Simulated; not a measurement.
# Ti(100) (P6/mmm bulk, slab 8 Å thick) with one Ca in place of Ti in a 2 × 2 cell: what a tunnelling microscope would see, part 2 of 2

The task: relax Ti(100) (P6/mmm bulk, slab 8 Å thick) with one Ca in place of Ti in a 2 × 2 cell and compute the vacuum tail of its states by energy, as an STM tip samples it.

DFT PBE, scalar-relativistic, plane waves, PAW. The steps go on from the part before.

**3. Densities by energy window**

The windows are in eV from the zero of bias; a denser mesh resolves them.

input.yaml reads:

```yaml
crystal:
  lattice:
    - [5.65248854, 0.0, 0.0]
    - [0.0, 9.13474966, 0.0]
    - [0.0, 0.0, 26.5924377171]
  atoms:
    - { symbol: Ti, position: [0.25, 0.5, 0.3760467583] }
    - { symbol: Ti, position: [0.25, 1.0, 0.3760467583] }
    - { symbol: Ti, position: [0.75, 0.5, 0.3760467583] }
    - { symbol: Ti, position: [0.75, 1.0, 0.3760467583] }
    - { symbol: Ti, position: [0.0, 0.25, 0.4256280587] }
    - { symbol: Ti, position: [0.0, 0.75, 0.4256280587] }
    - { symbol: Ti, position: [0.5, 0.25, 0.4256280587] }
    - { symbol: Ti, position: [0.5, 0.75, 0.4256280587] }
    - { symbol: Ti, position: [0.25, 0.0, 0.4752093498] }
    - { symbol: Ti, position: [0.25, 0.5, 0.4752093498] }
    - { symbol: Ti, position: [0.75, 0.0, 0.4752093498] }
    - { symbol: Ti, position: [0.75, 0.5, 0.4752093498] }
    - { symbol: Ti, position: [0.25, 0.25, 0.5371558161] }
    - { symbol: Ti, position: [0.25, 0.75, 0.5247575389] }
    - { symbol: Ti, position: [0.75, 0.25, 0.5232082385] }
    - { symbol: Ti, position: [0.75, 0.75, 0.5270225902] }
    - { symbol: Ti, position: [-0.003629934, -0.0111152377, 0.5734085221] }
    - { symbol: Ti, position: [-0.003629934, 0.5111152377, 0.5734085221] }
    - { symbol: Ti, position: [0.503629934, -0.0111152377, 0.5734085221] }
    - { symbol: Ti, position: [0.503629934, 0.5111152377, 0.5734085221] }
    - { symbol: Ca, position: [0.25, 0.25, 0.6587597084] }
    - { symbol: Ti, position: [0.25, 0.75, 0.6225132704] }
    - { symbol: Ti, position: [0.75, 0.25, 0.6085438447] }
    - { symbol: Ti, position: [0.75, 0.75, 0.6257088068] }
basis:
  ecutwfc: 420.0
  fft_grid_basis: typed
kpoints:
  mp_grid: { grid: [11, 7, 1] }
hamiltonian:
  xc: pbe
  pseudopotentials: { kind: paw }
scf:
  occupations: { method: gaussian, width: 0.1 }
output:
  forces: true
  eigenvalues: true
  band_densities:
    - { e_range: [-2.0, -1.0] }
    - { e_range: [-1.0, -0.5] }
    - { e_range: [-0.5, -0.25] }
    - { e_range: [-0.25, 0.0] }
    - { e_range: [0.0, 0.25] }
    - { e_range: [0.25, 0.5] }
    - { e_range: [0.5, 1.0] }
    - { e_range: [1.0, 1.5] }
  band_residual_tolerance: 1.0e-05
  write_potential: true
  elf: true
  write_density: true
  volumetric_format: npy
efield:
  axis: 3
  dipole_correction: true
  ramp_width: 0.04
checkpoint:
  read: start.run
  write: ck
  compress: false
  write_wavefunctions: false
  write_every: 100000
```

Run with:

```sh
> dft run input.yaml --threads 4 --pin off --max-ram 8847MiB --backend cpu --events-out ev --progress --plain --runs-dir out
```

The program printed:

```text
Warning: RAYON_NUM_THREADS=4 ignored (pool sized by the plan → 4); use --threads N
Engine: dft, x86_64-unknown-linux-gnu
Pseudopotentials: kind: paw
Pseudopotential: Ti, paw, valence charge 12, recommended cutoff 420 eV (normal), Ti.paw
Pseudopotential: Ca, paw, valence charge 10, recommended cutoff 420 eV (normal), Ca.paw
Functional definition: PBE
  parameter kappa = 0.804
  parameter beta = 0.06672455060314922
  exchange = pbe_x(kappa = kappa, mu = beta*pi^2/3)
  correlation = pbe_c(beta = beta)
Crystal: 24 atoms, lattice volume = 1373.076 Å³
Basis set: ecut = 420 eV, 26853 PW (Γ), exchange–correlation on 80×128×360 points (8 copies of the dense FFT grid, shifted against one another)
Bands: 172, of which v1, the nominal top of the filled ones, is band 143 counted from 1 (142 counted from 0)
Symmetry: 4 space group operations
Space group: Pmm2 (ITA 25), of the structure as read, at distance tolerance 1.1e-4 Å
k-points: 24 of 77
Non-local potential: Ti, projectors of the file, l = 0: 3, l = 1: 2, l = 2: 3, l = 3: 1
Non-local potential: Ca, projectors of the file, l = 0: 3, l = 1: 2, l = 2: 2
PAW form: soft (Blöchl's): semilocal exchange-correlation on the pseudo side does not see the compensation charge
PAW one-centre angular grid: Ti, 590 points (default); XC on 64 Gauss nodes
PAW one-centre angular grid: Ca, 110 points (default); XC on 64 Gauss nodes
Initial density: read from a saved state, or passed on in memory by an earlier SCF of this step, an earlier step, the calling program or the single point that the run made first
Initial wavefunctions: pseudopotential atomic-orbital guess
Functional: x = pbe(κ = 0.804, μ = 0.2195149727645171), c = pbe(β = 0.06672455060314922)
iter 1 solved again at ethr=1.94e-6 eV; its pass at ethr=3.10e-3 eV (dr2=5.55e-3 eV) is discarded
SCF iter   1: F=—  HF=-59295.711826 eV  |F-HF|=—  |Δ(HF+E_count)|=         —  Δρ=3.29e-4  dr2=4.76e-3  ethr=1.94e-6  p=0.157 e·Å  D=2.07e-2 V/Å  ΔV_dip=-0.55 eV  dr2_dipole=7.29e-4  V_vac-E_F(+/−)=2.85/3.40 eV  ⟨swp⟩=8.9  Hψ=33274  notcnv=0
efield: sawtooth ramp at fractional position 0.9800 (handed on by an earlier solve), width 0.0400; the density the first Hamiltonian is built on has a dipole p = 0.157 e·Å; the dipole correction subtracts the counter field D = 2.07e-2 V/Å, which shifts the + side's vacuum level by -0.55 eV against the − side's; the planar-averaged density in the ramp window peaks in size at 5.3e-7 e/Å³
preconditioner: auto → LDOS  [metal: Δε(μ)=0.008 eV  Ē_g=2.056 eV  σ=0.100 eV  W_gap=0.05  n_scr=200 (ndim 8)  ℏωp=9.7 eV  f_vac=0.604  D(μ)=37.92/eV (n_scr^D=240)  β→1.0]
SCF iter   2: F=—  HF=-59295.711579 eV  |F-HF|=—  |Δ(HF+E_count)|=   2.47e-4  Δρ=1.67e-4  dr2=5.44e-4  ethr=1.66e-6  p=0.156 e·Å  D=2.06e-2 V/Å  ΔV_dip=-0.55 eV  dr2_dipole=2.35e-6  V_vac-E_F(+/−)=2.85/3.40 eV  ⟨swp⟩=2.0  Hψ=4711  notcnv=0
SCF iter   3: F=—  HF=-59295.711590 eV  |F-HF|=—  |Δ(HF+E_count)|=   1.07e-5  Δρ=6.13e-5  dr2=1.81e-4  ethr=1.90e-7  p=0.156 e·Å  D=2.06e-2 V/Å  ΔV_dip=-0.55 eV  dr2_dipole=2.64e-5  V_vac-E_F(+/−)=2.85/3.40 eV  ⟨swp⟩=2.0  Hψ=5216  notcnv=0
SCF iter   4: F=—  HF=-59295.711585 eV  |F-HF|=—  |Δ(HF+E_count)|=   4.56e-6  Δρ=2.35e-5  dr2=1.34e-5  ethr=6.34e-8  p=0.156 e·Å  D=2.05e-2 V/Å  ΔV_dip=-0.55 eV  dr2_dipole=8.33e-7  V_vac-E_F(+/−)=2.85/3.40 eV  ⟨swp⟩=1.9  Hψ=4329  notcnv=0
SCF iter   5: F=—  HF=-59295.710721 eV  |F-HF|=—  |Δ(HF+E_count)|=   8.64e-4  Δρ=9.13e-6  dr2=2.24e-6  ethr=4.69e-9  p=0.156 e·Å  D=2.05e-2 V/Å  ΔV_dip=-0.55 eV  dr2_dipole=2.95e-8  V_vac-E_F(+/−)=2.85/3.40 eV  ⟨swp⟩=2.2  Hψ=5181  notcnv=0
SCF iter   6: F=—  HF=-59295.710723 eV  |F-HF|=—  |Δ(HF+E_count)|=   1.94e-6  Δρ=4.43e-6  dr2=4.06e-7  ethr=7.83e-10  p=0.156 e·Å  D=2.05e-2 V/Å  ΔV_dip=-0.55 eV  dr2_dipole=4.55e-11  V_vac-E_F(+/−)=2.85/3.40 eV  ⟨swp⟩=2.3  Hψ=5383  notcnv=0
SCF iter   7: F=-59295.710723 eV  HF=-59295.710723 eV  |F-HF|=2.59e-8  |Δ(HF+E_count)|=   3.79e-7  Δρ=1.71e-6  dr2=8.22e-8  ethr=3.50e-11  p=0.156 e·Å  D=2.05e-2 V/Å  ΔV_dip=-0.55 eV  dr2_dipole=4.00e-10  V_vac-E_F(+/−)=2.85/3.40 eV  ⟨swp⟩=33.1  Hψ=35317  notcnv=0
SCF 1 converged in 7 iterations: F = -59295.710723 eV  dr2 = 8.22e-8
NSCF: frozen V_eff on 24 k-points
efield: sawtooth ramp at fractional position 0.9800 (kept from the solve that this one continues, or follows in the run), width 0.0400; the density the first Hamiltonian is built on has a dipole p = 0.156 e·Å; the dipole correction subtracts the counter field D = 2.05e-2 V/Å, which shifts the + side's vacuum level by -0.55 eV against the − side's; the planar-averaged density in the ramp window peaks in size at 5.3e-7 e/Å³
WARN: The output density's exchange-correlation potential varies sharply where the density is thin. Do not read a vacuum level from v_tot or v_xc, or from such a field of the output density. On a cell that repeats whose density bears no net charge and no dipole along the vacuum's axis use v_es (v_loc + v_h of the components); under efield.dipole_correction with no amplitude use v_es + v_field, which holds any external_charges[].barrier, or the levels of the report's work_function block, which leave it out; under a non-zero efield.amplitude the vacuum is tilted and has no level; on a cell that repeats and bears such a dipole with no correction it is tilted too, and efield.dipole_correction with no amplitude gives each side of its ramp a level where efield: is served; in a cell that repeats whose density bears a net charge (total_charge, or a fill off its count) it is curved and has none; of a slab under crystal.periodic whose density bears no net charge use v_es, which has a level on each side, short of where the two are joined; of another it falls or rises all the way out and has none; of a slab beside external_charges read slab_vacuum_level instead, which it has where they leave it neutral. The grid or the basis barely resolves most such structure, and the values can differ between equally converged runs; as a rule a tighter scf.convergence.dr2_threshold does not remove it. Where the density itself ripples (under the LDA too) a higher basis.ecutwfc lessens it. The files hold the spikes' plane waves up to the density's cutoff. Files: v_tot_of_output_density and the like, and their columns of v_z.tsv (output.write_potential); v_xc_of_output_density and the like, and their columns of v_comp_z.tsv (output.write_potential_components). Measured: with its Gaussian average of σ = 0.25 Å subtracted twice, the exchange-correlation potential is over 0.1 eV at 49 of the grid points where the equally averaged density (valence and model cores) is under 1e-3 e/Å³, and 0.232 eV at the most among them, at an averaged density of 4.3e-9 e/Å³. The input density's (outcome.potential() and, of a run that writes arrays, v_tot and v_xc) is over 0.1 eV, so measured, at 23 points of its own thin density, 0.154 eV at the most. See output.write_potential in the manual, Limitations
SCF converged after 7 iterations
Free energy (F): -59295.710723 eV
Harris-Foulkes:  -59295.710723 eV  (|F-HF|=2.59e-8)
Internal energy: -59295.520937 eV  (E = F + TS)
E sigma→0 (E₀):  -59295.615830 eV
Entropy (-TS):   -0.189786 eV (-7.908 meV/atom)
Fermi energy:    1.942707 eV
Dipole field:    D = 0.020506 V/Å  (p = 0.155602 e·Å, saw-weighted, corrected)
Work function:   Φ+ = 2.8511 eV   Φ− = 3.3964 eV
Levels:          The Fermi level and band energies are counted from a zero that moves with the ramp; work functions are not
--- Per-component energies (eV) ---
  E_band       = -6960.817422
  E_kinetic    = 6525.819015
  E_local      = -332312.540649  (includes V_loc(G=0)·N_el)
  E_nonlocal   = 268.265821
  E_hartree    = 162758.155299
  E_xc         = -2361.272790
  E_vxc        = -2951.773493  (∫ρ·V_xc dr)
  E_paw        = -24960.129251  (= ΣΔE_a)
  E_vpaw       = -4006.896315  (= ΣTr[D̂ρ^β])
  E_aug_tail   = 0.002777  (compensation charges beyond the density's cutoff)
  E_efield     = 0.001595  (sawtooth field / dipole correction)
  E_vefield    = -0.012387  (∫n·V_field dr)
  E_ewald      = 130786.177245
  E_smearing   = -0.189786  (= −TS)
  E_closure    = -0.000000  (closes the sum)
  Σ components = -59295.710723   (vs F -59295.710723, Δ=0.00e0)
--- Forces (eV/Å), atoms counted from 1 ---
  atom   1  Ti     0.00000000    -0.08456216     0.36742211
  atom   2  Ti     0.00000000     0.08456216     0.36742211
  atom   3  Ti     0.00000000     0.03502231     0.34507736
  atom   4  Ti     0.00000000    -0.03502231     0.34507736
  atom   5  Ti     0.05469575     0.00000000     0.05510286
  atom   6  Ti    -0.02357643     0.00000000    -0.15068433
  atom   7  Ti    -0.05469575     0.00000000     0.05510286
  atom   8  Ti     0.02357643     0.00000000    -0.15068433
  atom   9  Ti     0.00000000     0.48380706    -0.08929979
  atom  10  Ti     0.00000000    -0.48380706    -0.08929979
  atom  11  Ti     0.00000000    -0.20716745    -0.52368517
  atom  12  Ti     0.00000000     0.20716745    -0.52368517
  atom  13  Ti     0.00000000     0.00000000    -0.00373704
  atom  14  Ti     0.00000000     0.00000000    -0.00463418
  atom  15  Ti     0.00000000     0.00000000    -0.00651801
  atom  16  Ti     0.00000000     0.00000000     0.01475471
  atom  17  Ti    -0.00762464    -0.00083493     0.00223408
  atom  18  Ti    -0.00762464     0.00083493     0.00223408
  atom  19  Ti     0.00762464    -0.00083493     0.00223408
  atom  20  Ti     0.00762464     0.00083493     0.00223408
  atom  21  Ca     0.00000000     0.00000000    -0.01048637
  atom  22  Ti     0.00000000     0.00000000     0.00423513
  atom  23  Ti     0.00000000     0.00000000    -0.00374166
  atom  24  Ti     0.00000000     0.00000000    -0.00680763
  max |Σ_I F_I| component: 1.33e-4 eV/Å
--- Band table (eV; the first three rows and the last of 24) ---
  k-point 0: bands = ["-54.9799", "-54.9742", "-54.9708", "-54.9149", "-54.9148", "-54.8821", "-54.8808", "-54.8554", "-54.8389", "-54.8293", "-54.8186", "-54.8020", "-54.8013", "-54.7609", "-54.7608", "-54.6373", "-54.6023", "-54.5891", "-54.5491", "-54.5279", "-54.5001", "-54.4442", "-54.2239", "-40.0546", "-31.5344", "-31.5267", "-31.5043", "-31.4817", "-31.4566", "-31.4386", "-31.4270", "-31.3788", "-31.3728", "-31.3618", "-31.3582", "-31.3489", "-31.3339", "-31.3202", "-31.2913", "-31.2579", "-31.2538", "-31.2443", "-31.2326", "-31.2212", "-31.1761", "-31.1752", "-31.1702", "-31.1641", "-31.1527", "-31.1391", "-31.1103", "-31.1086", "-31.1083", "-31.0947", "-31.0854", "-31.0832", "-31.0813", "-31.0727", "-31.0592", "-31.0576", "-31.0412", "-31.0248", "-31.0141", "-30.9652", "-30.9470", "-30.9411", "-30.9347", "-30.9240", "-30.9015", "-30.8927", "-30.8741", "-30.8688", "-30.8686", "-30.8600", "-30.8460", "-30.8428", "-30.8160", "-30.7941", "-30.7760", "-30.7699", "-30.7483", "-30.7201", "-30.7167", "-30.6478", "-30.6453", "-30.6132", "-30.5860", "-30.5743", "-30.5710", "-30.5370", "-30.4938", "-30.4205", "-30.0918", "-21.1119", "-21.0603", "-21.0171", "-3.6252", "-2.3754", "-1.8036", "-1.7476", "-0.9767", "-0.9559", "-0.8313", "-0.3860", "-0.3691", "-0.3627", "-0.3009", "-0.2632", "-0.2517", "-0.1966", "-0.0868", "0.0388", "0.0772", "0.0929", "0.1286", "0.3953", "0.4096", "0.4707", "0.5176", "0.6003", "0.6664", "0.8649", "0.8803", "0.9726", "1.0444", "1.1068", "1.1344", "1.1877", "1.2124", "1.2855", "1.3008", "1.3304", "1.3358", "1.4477", "1.5185", "1.5646", "1.6551", "1.7157", "1.7169", "1.7694", "1.7695", "1.8919", "1.9127", "2.0442", "2.0698", "2.0836", "2.1223", "2.1700", "2.1743", "2.1872", "2.2959", "2.2961", "2.3247", "2.3587", "2.3985", "2.5034", "2.5158", "2.5909", "2.6452", "2.7146", "2.7178", "2.7792", "2.8160", "2.8693", "2.9364", "3.0134", "3.0466", "3.0811", "3.1249", "3.1388", "3.1636", "3.1647"]
[... 3 lines left out ...]
--- Band densities, each state counted as filled ---
  window                                       electrons  max residual (eV)  cut levels
  e_range: [-2, -1]                            30.129870             3.5e-9           0
  e_range: [-1, -0.5]                          21.090909             3.4e-9           0
  e_range: [-0.5, -0.25]                        8.987013             3.5e-9           0
  e_range: [-0.25, 0]                           9.454545             5.7e-9           0
  e_range: [0, 0.25]                           12.285714             4.8e-6           0
  e_range: [0.25, 0.5]                         13.688312             3.2e-6           0
  e_range: [0.5, 1]                            22.701299             1.4e-6           0
  e_range: [1, 1.5]                            21.454545             1.5e-6           0
```

Run time: 7.3 min. Hardware: 4 threads of Intel Xeon Platinum 8488C (Sapphire Rapids), shared host; peak memory 7.2 GiB.

From the log: work function 2.85 eV (top face), 3.40 eV (bottom face); dipole along +c 0.156 e·Å per cell.

band_densities.tsv:

```
# window	n_electrons	max_residual_ev	n_cut_levels
# fermi_ev = 1.942707
# range_zeros_ev = 1.942707
# range_zeros_ev: from where a range's energies are measured, in spin up and in spin down where the run solves two channels
e_range_-2_-1	30.129870	3.495e-9	0
e_range_-1_-0.5	21.090909	3.401e-9	0
e_range_-0.5_-0.25	8.987013	3.500e-9	0
e_range_-0.25_0	9.454545	5.664e-9	0
e_range_0_0.25	12.285714	4.774e-6	0
e_range_0.25_0.5	13.688312	3.232e-6	0
e_range_0.5_1	22.701299	1.449e-6	0
e_range_1_1.5	21.454545	1.474e-6	0
```

**4. Simulated images**

The STM signal is simulated in the Tersoff–Hamann approximation, with heights counted from the topmost nucleus.

Images at several biases, each described by its contrast.

```
   bias  set point (e/Å³)  corrugation                                                brightest over
−2.00 V        1.6 × 10⁻⁴        67 pm                                                     Ca dopant
−1.00 V        1.2 × 10⁻⁴        64 pm                       points between Ti and Ca atoms (bridge)
−0.50 V        8.8 × 10⁻⁵        78 pm                   Ti atoms about 1.3 Å below slab's top atoms
−0.25 V        6.7 × 10⁻⁵        77 pm                   Ti atoms about 1.3 Å below slab's top atoms
+0.25 V        7.6 × 10⁻⁵        55 pm                   Ti atoms about 1.3 Å below slab's top atoms
+0.50 V        1.7 × 10⁻⁴        37 pm  Ti atoms about 1.3 Å below slab's top atoms and hollow sites
+1.00 V        3.7 × 10⁻⁴        43 pm                       points between Ti and Ca atoms (bridge)
+1.50 V        7.0 × 10⁻⁴        72 pm                                                     Ca dopant
```

The slab has states at the Fermi level, though not all of them need reach the top face. Its work function (top face) is 2.85 eV.

Constant-current image at a set point of 6.7 × 10⁻⁵ e/Å³, bias −0.25 V (filled states), over one surface cell. Columns run along a, rows up along b; exposed atoms at Ca (0.25, 0.25), Ti (0.75, 0.75), Ti (0.25, 0.75), Ti (0.75, 0.25), Ti (1.00, 0.99), Ti (1.00, 0.51), Ti (0.50, 0.99), Ti (0.50, 0.51).

Ten even steps from ' ' (0.26 pm) to '@' (76.54 pm):
```
::::::::::::::::::::::::::--------------::::
....              ..........................
..                    ......................
..                    ......................
..                    ......................
..                    ......................
..                    ......................
..........    ............::::::::::::::....
::::::::::::::::::::::::::--------------::::
++====================++++++++++++++++++++++
**********++++******************************
%%%%%%%%########%%%%%%%%%%%%%%%%%%%%%%%%%%%%
@@@@@@@@%%%%%%%%@@@@@@@@@@@@@@@@@@@@@@@@@@@@
@@@@@@@@@@%%%%@@@@@@@@@@@@@@@@@@@@@@@@@@@@@@
@@%%%%%%%%%%%%%%%%%%%%@@@@@@@@@@@@@@@@@@@@@@
####**************##########################
++++++++++++++++++++++++++****************++
------::::::::::::--------------------------
```

The brightest spots lie over the Ti atoms about 1.3 Å below the slab's top atoms; the darkest points are over the Ti atoms about 1.0 Å below the slab's top atoms. The corrugation is 77 pm at a mean tip height of 3.4 Å.

Constant-current image at a set point of 1.7 × 10⁻⁴ e/Å³, bias +0.25 V (empty states), over one surface cell. Columns run along a, rows up along b; exposed atoms at Ca (0.25, 0.25), Ti (0.75, 0.75), Ti (0.25, 0.75), Ti (0.75, 0.25), Ti (1.00, 0.99), Ti (1.00, 0.51), Ti (0.50, 0.99), Ti (0.50, 0.51).

Values in pm, 9 rows by 11 columns:
```
16.05 21.25 22.94 23.34 22.26 18.15 13.57  5.52  1.41  3.37 10.88
30.67 38.20 40.93 41.61 39.80 33.62 27.39 17.01 11.71 14.23 23.88
42.36 49.60 52.28 52.94 51.16 45.17 39.23 29.50 24.65 26.95 35.91
30.67 38.20 40.93 41.61 39.80 33.62 27.39 17.01 11.71 14.23 23.88
16.05 21.25 22.94 23.34 22.26 18.15 13.57  5.52  1.41  3.37 10.88
35.62 32.55 30.00 29.15 31.21 34.87 36.05 35.88 35.36 35.63 36.19
61.13 54.46 49.56 47.93 51.87 59.23 62.63 65.06 65.57 65.36 63.76
55.95 49.73 45.19 43.68 47.33 54.20 57.31 59.40 59.78 59.63 58.30
29.64 28.05 26.35 25.78 27.17 29.37 29.60 28.27 27.27 27.76 29.31
```

The brightest spots lie over the Ti atoms about 1.3 Å below the slab's top atoms, with weaker maxima over the Ti atoms about 1.0 Å below the slab's top atoms; the darkest points are over bridge points between Ti atoms. The corrugation is 67 pm at a mean tip height of 3.0 Å.

**5. More from the same densities**

Decay of the current with height.

Near 4 Å the plane average falls as exp(−1.71 z/Å), a factor of 5.5 per ångström, which gives an apparent barrier of 2.8 eV (0.952 eV Å² times the slope squared). The vacuum level lies 2.85 eV above zero bias. 

Shares of each window's states by atomic plane (%), top plane first:

```
  window (eV)  states  1 Ca  2 Ti3  3 Ti4  4 Ti4  5 Ti4  6 Ti4  7 Ti4
     -2 to -1   30.13     4      8     18     20     18     18     12
   -1 to -0.5   21.09     6     12     14     13     14     17     24
-0.5 to -0.25    8.99     6     13     14     12     12     15     27
  -0.25 to +0    9.45     8     14     14     13     13     14     24
  +0 to +0.25   12.29     8     15     16     12     12     15     23
+0.25 to +0.5   13.69     9     14     15     10     10     15     27
   +0.5 to +1   22.70     7     10     14     15     14     15     23
   +1 to +1.5   21.45     7      9     15     18     18     15     19
```

**6. Summary of results**

The summary covers parts 1 to 2.

| quantity | value |
| --- | --- |
| work function, top face | 2.85 eV |
| gap of the slab on its mesh | none (metal) |
| corrugation at −0.25 V, tip 3.4 Å up | 77 pm |
| corrugation at +0.25 V, tip 3.0 Å up | 67 pm |

What this shows: At −0.25 V the brightest spots lie over the Ti atoms about 1.3 Å below the slab's top atoms; the darkest points are over the Ti atoms about 1.0 Å below the slab's top atoms. At +0.25 V the brightest spots lie over the Ti atoms about 1.3 Å below the slab's top atoms, with weaker maxima over the Ti atoms about 1.0 Å below the slab's top atoms; the darkest points are over bridge points between Ti atoms. A real tip's own states and forces would change the contrast.
